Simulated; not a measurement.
# SnSe2: properties of a relaxed candidate

This session takes a relaxed cell of SnSe2 and sets out to compute bands, density of states and charges, tighten the relaxation, compute its phonons and get its elastic tensor.

Program: an electronic-structure code. Level of theory: DFT PBE+D3(BJ), scalar-relativistic, plane waves, PAW. These are calculated values, not measurements.

1 further run of the same task is left out (set aside as unsound or not needed).

## 1. The starting structure

Symmetry: C2/m, No. 12, monoclinic system. The conventional cell has a = 6.639 Å, b = 3.832 Å, c = 6.590 Å, α = 90.00°, β = 109.81°, γ = 90.00°. Sn (site symmetry 2/m) has 6 Se at 2.73 Å as nearest neighbours. Around Se (site symmetry m) lie 3 Sn at 2.73 Å.

Cell or atoms stand a little off a more symmetric structure (R-3m at a tolerance of 0.3 Å), so results at this geometry aren't those of that ideal crystal.

Coordinates:

```cif
data_structure
_symmetry_space_group_name_H-M 'C2/m'
_symmetry_Int_Tables_number 12
_cell_length_a 6.6385
_cell_length_b 3.8318
_cell_length_c 6.5895
_cell_angle_alpha 90.000
_cell_angle_beta 109.813
_cell_angle_gamma 90.000
_cell_volume 157.70
loop_
_atom_site_label
_atom_site_type_symbol
_atom_site_symmetry_multiplicity
_atom_site_Wyckoff_symbol
_atom_site_fract_x
_atom_site_fract_y
_atom_site_fract_z
_atom_site_occupancy
Sn1 Sn 2 d 0.00000 0.50000 0.50000 1
Se1 Se 4 i 0.74686 0.00000 0.24314 1
```

The cell was relaxed beforehand at this level, from a generated guess; it is a trial structure. At a tolerance of 0.02 Å it has space group C2/m (No. 12); it has 26.28 Å³/atom, an uncorrected energy of -0.35 eV/atom over the elements.

## 2. Static run: bands, density of states and charges

File input.yaml:

```yaml
crystal:
  lattice:
    - [3.3192101872, -1.9158870033, 0.0204251257]
    - [3.3192101872, 1.9158870033, 0.0204251257]
    - [-2.271596169, 0.0, 6.1856026328]
  atoms:
    - { symbol: Sn, position: [0.5, 0.5, 0.5] }
    - { symbol: Se, position: [0.7468550367, 0.7468550367, 0.2431420939] }
    - { symbol: Se, position: [0.2531449633, 0.2531449633, 0.7568579061] }
basis:
  ecutwfc: 420
kpoints:
  mp_grid: { grid: [12, 12, 6] }
  band_path:
    path:
      - [[0.0, 0.0, 0.0], [-0.34410088, 0.34410088, 0.0]]
      - [[-0.65589912, -0.34410088, 0.0], [-0.5, -0.5, 0.0], [0.0, 0.0, 0.0], [-0.5, -0.5, 0.5], [-0.68803147, -0.31196853, 0.5]]
      - [[-0.31196853, 0.31196853, 0.5], [0.0, 0.0, 0.5], [0.0, 0.0, 0.0]]
      - [[-0.5, 0.0, 0.5], [0.0, 0.0, 0.0], [-0.5, 0.0, 0.0]]
    npoints: 14
hamiltonian:
  xc: pbe
  dispersion: d3bj
scf:
  occupations: { method: gaussian, width: 0.01 }
  n_extra_bands: 7
output:
  forces: true
  stress: true
  eigenvalues: true
  populations: true
  dos: { projected: true, de: 0.02, nscf_kmesh: { grid: [15, 15, 8] } }
  bader: true
  write_density: true
  write_potential: true
  elf: true
  volumetric_format: npy
```

The run is started by

```console
dft run input.yaml --threads 1 --pin off --max-ram 2560MiB --backend cpu --events-out ev --progress --plain --runs-dir out
```

What it wrote:

```text
Warning: RAYON_NUM_THREADS=1 ignored (pool sized by the plan → 1); use --threads N
scf.n_extra_bands = 7 over 23 filled bands (N_el = 46.0): the run solves 30 bands
Engine: dft, aarch64-unknown-linux-gnu
Pseudopotentials: kind: paw
Pseudopotential: Sn, paw, valence charge 14, recommended cutoff 420 eV (normal), Sn.paw
Pseudopotential: Se, paw, valence charge 16, recommended cutoff 420 eV (normal), Se.paw
Functional definition: PBE
  parameter kappa = 0.804
  parameter beta = 0.06672455060314922
  exchange = pbe_x(kappa = kappa, mu = beta*pi^2/3)
  correlation = pbe_c(beta = beta)
Crystal: 3 atoms, lattice volume = 78.849 Å³
Basis set: ecut = 420 eV, 1523 PW (Γ), exchange–correlation on 54×54×90 points (8 copies of the dense FFT grid, shifted against one another)
Bands: 30, of which v1, the nominal top of the filled ones, is band 23 counted from 1 (22 counted from 0)
Symmetry: 4 space group operations
Space group: C2/m (ITA 12), of the structure as read, at distance tolerance 4.3e-5 Å
k-points: 242 of 864
Non-local potential: Sn, projectors of the file, l = 0: 2, l = 1: 2, l = 2: 2, l = 3: 2
Non-local potential: Se, projectors of the file, l = 0: 2, l = 1: 2, l = 2: 3, l = 3: 1
PAW form: soft (Blöchl's): semilocal exchange-correlation on the pseudo side does not see the compensation charge
PAW one-centre angular grid: Sn, 590 points (default); XC on 64 Gauss nodes
PAW one-centre angular grid: Se, 590 points (default); XC on 64 Gauss nodes
Initial density: superposition of atomic densities (neutral atoms: chi_scale 0, normalization atom), corrected by the library's trained network
Initial wavefunctions: pseudopotential atomic-orbital guess
Functional: x = pbe(κ = 0.804, μ = 0.2195149727645171), c = pbe(β = 0.06672455060314922)
SCF iter   1: F=—  HF=-16964.385298 eV  |F-HF|=—  |Δ(HF+E_count)|=         —  Δρ=1.49e-3  dr2=1.69e-3  ethr=1.77e-3  ⟨swp⟩=6.9  Hψ=33501  notcnv=0
preconditioner: auto → Resta (q_TF=auto, 2.494 Å⁻¹)  ε∞=2.5  [insulator: Δε(μ)=0.095 eV  Ē_g=17.266 eV  σ=0.010 eV  W_gap=1.00  n_scr=22 (ndim 8)  ℏωp=21.3 eV  f_vac=0.068  D(μ)=0.00/eV (n_scr^D=0)  ε∞_Penn≈2.5]
SCF iter   2: F=—  HF=-16964.384425 eV  |F-HF|=—  |Δ(HF+E_count)|=   8.74e-4  Δρ=7.19e-4  dr2=3.85e-4  ethr=3.67e-6  ⟨swp⟩=2.3  Hψ=16030  notcnv=0  defer=522
SCF iter   3: F=—  HF=-16964.384497 eV  |F-HF|=—  |Δ(HF+E_count)|=   7.28e-5  Δρ=3.45e-4  dr2=6.97e-5  ethr=8.36e-7  ⟨swp⟩=2.2  Hψ=13226  notcnv=0  defer=522
SCF iter   4: F=—  HF=-16964.384530 eV  |F-HF|=—  |Δ(HF+E_count)|=   3.28e-5  Δρ=9.35e-5  dr2=7.53e-6  ethr=1.51e-7  ⟨swp⟩=2.0  Hψ=8190  notcnv=0  defer=522
SCF iter   5: F=—  HF=-16964.384534 eV  |F-HF|=—  |Δ(HF+E_count)|=   3.99e-6  Δρ=1.98e-5  dr2=7.19e-7  ethr=1.64e-8  ⟨swp⟩=2.1  Hψ=8802  notcnv=0  defer=522
SCF iter   6: F=-16964.384535 eV  HF=-16964.384535 eV  |F-HF|=1.31e-7  |Δ(HF+E_count)|=   3.52e-7  Δρ=9.22e-6  dr2=7.97e-8  ethr=2.17e-10  ⟨swp⟩=11.2  Hψ=53433  notcnv=0
SCF 1 converged in 6 iterations: F = -16964.384535 eV  dr2 = 7.97e-8
NSCF: frozen V_eff on 130 k-points
NSCF: frozen V_eff on 488 k-points
SCF converged after 6 iterations
Free energy (F): -16964.384535 eV
Harris-Foulkes:  -16964.384535 eV  (|F-HF|=1.31e-7)
Internal energy: -16964.384535 eV  (E = F + TS)
E sigma→0 (E₀):  -16964.384535 eV
Fermi energy:    7.963734 eV
--- Per-component energies (eV) ---
  E_band       = -868.970324
  E_kinetic    = 424.482557
  E_local      = -6053.780954  (includes V_loc(G=0)·N_el)
  E_nonlocal   = -1222.400517
  E_hartree    = 3099.343172
  E_xc         = -589.610183
  E_vxc        = -291.029892  (∫ρ·V_xc dr)
  E_paw        = -7963.760902  (= ΣΔE_a)
  E_vpaw       = 75.071487  (= ΣTr[D̂ρ^β])
  E_aug_tail   = -0.001227  (compensation charges beyond the density's cutoff)
  E_ewald      = -4657.597065
  E_disp       = -1.059414  (pairwise vdW)
  E_smearing   = -0.000000  (= −TS)
  E_closure    = -0.000000  (closes the sum)
  Σ components = -16964.384535   (vs F -16964.384535, Δ=0.00e0)
--- Forces (eV/Å), atoms counted from 1 ---
  atom   1  Sn     0.00000000     0.00000000     0.00000000
  atom   2  Se     0.00122584     0.00000000     0.00048640
  atom   3  Se    -0.00122584    -0.00000000    -0.00048640
  max |Σ_I F_I| component: 0.00e0 eV/Å
--- Stress (GPa, compression-positive) ---
        0.011705       0.000000       0.016746
        0.000000       0.006715      -0.000000
        0.016746      -0.000000      -0.019382
  P = ⅓ Tr σ = -0.0003 GPa (-0.003 kbar)
--- Band table (eV; the first three rows and the last of 242) ---
  k-point 0: bands = ["-38.9605", "-38.9605", "-38.9605", "-38.9605", "-38.9336", "-38.9334", "-38.9331", "-38.9329", "-38.9230", "-38.9228", "-13.4091", "-13.4090", "-13.3752", "-13.3640", "-13.3640", "-5.8924", "-4.2896", "1.6418", "7.3224", "7.3238", "7.5207", "7.5288", "7.6758", "8.7427", "10.8833", "12.2749", "12.2801", "16.1102", "16.3028", "16.3043"]
  k-point 1: bands = ["-38.9605", "-38.9605", "-38.9605", "-38.9605", "-38.9336", "-38.9334", "-38.9331", "-38.9329", "-38.9230", "-38.9228", "-13.4091", "-13.4090", "-13.3752", "-13.3640", "-13.3640", "-5.8487", "-4.3785", "1.8289", "6.9992", "7.2553", "7.2589", "7.5900", "7.5923", "9.3394", "10.8899", "12.2998", "12.3023", "16.0432", "16.4069", "16.4070"]
  k-point 2: bands = ["-38.9605", "-38.9605", "-38.9605", "-38.9605", "-38.9335", "-38.9333", "-38.9332", "-38.9330", "-38.9229", "-38.9228", "-13.4091", "-13.4090", "-13.3752", "-13.3640", "-13.3640", "-5.7454", "-4.5675", "2.2568", "6.1039", "7.1696", "7.1768", "7.6740", "7.6771", "10.0408", "10.8880", "12.3500", "12.3530", "15.6794", "16.6028", "16.6111"]
  k-point 241: bands = ["-38.9605", "-38.9605", "-38.9600", "-38.9599", "-38.9335", "-38.9335", "-38.9333", "-38.9331", "-38.9226", "-38.9226", "-13.4574", "-13.3876", "-13.3866", "-13.3451", "-13.3427", "-4.2478", "-3.9776", "0.8276", "3.4729", "5.1210", "5.6012", "6.2581", "7.1334", "9.0010", "11.6984", "13.8885", "14.0496", "14.3117", "16.8579", "18.0439"]
--- Löwdin populations: 3 sites ---
  site symbol       q [e]
     0     Sn     13.3620
     1     Se     16.2574
     2     Se     16.2574
  spilling = 0.002676 (of n_electrons = 46.000000)
--- Bader charges: 3 sites ---
  site symbol  charge [e]  shift [e]
     0     Sn      1.2481     0.0018
     1     Se     -0.6241     0.0009
     2     Se     -0.6241     0.0009
  estimated error of the sums over rays = 4.4e-4 e
```

Run time: 80 s. Hardware: 1 thread of Arm Neoverse V2, shared host; peak memory 0.91 GiB.

Per atom:

```csv
atom,Löwdin electrons,Bader charge (e),Bader volume (Å³)
Sn1,13.36,+1.25,17.3
Se2,16.26,-0.62,30.8
Se3,16.26,-0.62,30.8
```

bands.tsv at the labelled points (eV, zero at the valence-band top; the bands nearest the gap):

```
point  band 20  band 21  band 22  band 23  band 24  band 25  band 26  band 27
    Γ    -0.61    -0.41    -0.41    -0.26     0.81     2.95     4.34     4.34
    C    -3.96    -3.29    -1.24    -0.97     1.61     4.58     5.32     6.62
   C2    -3.96    -3.29    -1.24    -0.97     1.61     4.58     5.32     6.62
   Y2    -2.54    -2.25    -0.36    -0.28     0.08     3.52     4.89     5.12
    Γ    -0.61    -0.41    -0.41    -0.26     0.81     2.95     4.34     4.34
   M2    -2.81    -2.33    -1.68    -0.80     1.07     3.76     5.95     6.12
    D    -3.74    -3.26    -1.19    -0.99     1.55     4.25     5.67     6.57
   D2    -3.74    -3.26    -1.19    -0.99     1.55     4.25     5.67     6.57
    A    -0.80    -0.79    -0.23    -0.22     2.41     2.93     4.44     4.45
    Γ    -0.61    -0.41    -0.41    -0.26     0.81     2.95     4.34     4.34
   L2    -2.54    -2.27    -0.36    -0.26     0.07     3.51     4.88     5.11
    Γ    -0.61    -0.41    -0.41    -0.26     0.81     2.95     4.34     4.34
   V2    -2.79    -2.34    -1.68    -0.80     1.06     3.77     5.95     6.09
```

Highest filled and lowest empty level along the path:

```
distance (1/Å)  highest filled (eV)  lowest empty (eV)
          0.00                -0.26               0.81
          0.32                -0.04               2.07
          0.64                -0.08               2.18
          0.97                -0.65               1.91
          1.17                -1.03               1.53
          1.31                -0.67               1.11
          1.46                -0.38               0.55
          1.60                -0.28               0.10
          1.86                -0.26               0.51
          2.14                -0.20               1.62
          2.43                -0.15               1.69
          2.71                -0.21               0.97
          2.99                -0.35               2.04
          3.26                -0.64               1.48
          3.54                -0.79               1.08
          3.74                -0.96               1.34
          3.92                -1.27               1.93
          4.09                -1.14               1.85
          4.22                -0.99               1.55
          4.52                -0.90               1.38
          4.81                -0.56               1.89
          5.10                -0.20               2.43
          5.32                -0.23               2.35
          5.46                -0.28               1.93
          5.61                -0.36               1.29
          5.75                -0.26               0.81
          5.97                -0.24               0.50
          6.26                -0.19               1.60
          6.54                -0.15               1.68
          6.83                -0.21               0.97
          7.10                -0.36               2.03
          7.38                -0.64               1.47
          7.65                -0.80               1.08
```

Counts of states by energy window (eV from the valence-band top), total and by projection:

```csv
from,to,total,Sn 5s,Sn 5p,Se 4p
-7,-6,1.11,0.54,0.00,0.38
-6,-5,0.18,0.07,0.00,0.06
-5,-4,1.07,0.00,0.35,0.67
-4,-3,1.52,0.02,0.41,1.03
-3,-2,2.33,0.02,0.52,1.70
-2,-1,2.27,0.02,0.21,1.98
-1,0,2.80,0.00,0.07,2.67
0,1,0.29,0.09,0.01,0.17
1,2,1.39,0.44,0.05,0.85
2,3,0.32,0.10,0.01,0.19
3,4,0.51,0.00,0.31,0.10
4,5,2.15,0.01,1.25,0.53
5,6,3.27,0.00,1.52,0.87
```

A further 35 or so states lie below the table's range.

Axes a, b and c in the maps are those of this run's conventional cell (a, b, c = 6.639, 3.832, 6.590 Å).

Density in a lattice plane of the grid's cell (edges 6.64 and 6.59 Å, at 0.000 of the third edge), which holds Sn and Se.

Values in e/Å³, 12 rows by 12 columns:
```
 0.01  0.04  0.16  0.45  0.53  0.25  0.07  0.03  0.03  0.03  0.02  0.02
 0.03  0.14  0.80  6.19  3.47  0.47  0.10  0.04  0.04  0.04  0.04  0.02
 0.06  0.36  4.47 37.35  4.97  0.45  0.13  0.09  0.09  0.08  0.04  0.03
 0.10  0.44  2.13  3.72  0.79  0.35  0.37  0.40  0.21  0.09  0.04  0.03
 0.11  0.26  0.43  0.41  0.34  0.85  4.39  2.80  0.40  0.10  0.05  0.05
 0.11  0.11  0.11  0.13  0.36  4.31 16.75  4.31  0.36  0.13  0.11  0.11
 0.11  0.05  0.05  0.10  0.40  2.80  4.39  0.85  0.34  0.41  0.43  0.26
 0.10  0.03  0.04  0.09  0.21  0.40  0.37  0.35  0.79  3.72  2.13  0.44
 0.06  0.03  0.04  0.08  0.09  0.09  0.13  0.45  4.97 37.35  4.47  0.36
 0.03  0.02  0.04  0.04  0.04  0.04  0.10  0.47  3.47  6.19  0.80  0.14
 0.01  0.02  0.02  0.03  0.03  0.03  0.07  0.25  0.53  0.45  0.16  0.04
 0.01  0.01  0.03  0.07  0.10  0.08  0.05  0.08  0.10  0.07  0.03  0.01
```
Columns run along the first of these edges and rows up along the second, over one cell in 12 and 12 even steps from the bottom left corner. Atoms in the plane (fractional): Sn at (0.50, 0.50), Se at (0.75, 0.24), Se at (0.25, 0.76).

ELF in the same plane.

Ten even steps from ' ' (0.00) to '@' (0.87):
```
      ::++##%%@@@@@@##==..    ....              
    --**%%@@@@@@@@@@@@**::                      
  ::**%%@@@@@@%%@@@@@@##==..                    
  ==##%%%%**====##@@@@##--..                    
..++%%%%##--..--##@@%%**--............          
::**%%%%##====**%%@@%%++--::::::::::..          
::**##%%%%##%%%%@@%%++--------::::::..          
::==**######%%%%##==--::....::--::::..          
..::==++******++==--::      ..::::::..        ..
....::::::::::--::::..      ..::::--::::::::::..
....        ..::::::..      ::--==++******++==::
::          ..::::--::....::--==##%%%%######**==
::          ..::::::--------++%%@@%%%%##%%%%##**
::          ..::::::::::--++%%@@%%**====##%%%%**
..          ............--**%%@@##--..--##%%%%++
                      ..--##@@@@##====**%%%%##==
                      ..==##@@@@@@%%@@@@@@%%**::
                        ::**@@@@@@@@@@@@%%**--  
                ....    ..==##@@@@@@%%##++::    
          ..--++**++--..  ..--++**++--..        
```
Columns run along the first of these edges and rows up along the second, over one cell in 24 and 20 even steps from the bottom left corner. Atoms in the plane (fractional): Sn at (0.50, 0.50), Se at (0.75, 0.24), Se at (0.25, 0.76).

Both are smooth fields of the valence electrons: close to the nuclei they are not physical.

Maxima of ELF outside the ion cores: 0.87 beside Se, off the lines to its neighbours, 1.0 Å from Se; 0.80 on the Se–Sn line, 0.9 Å from Se; 0.80 in the shell around Se, 0.8 Å from Se.

(Part 1 of 4 ends here.)
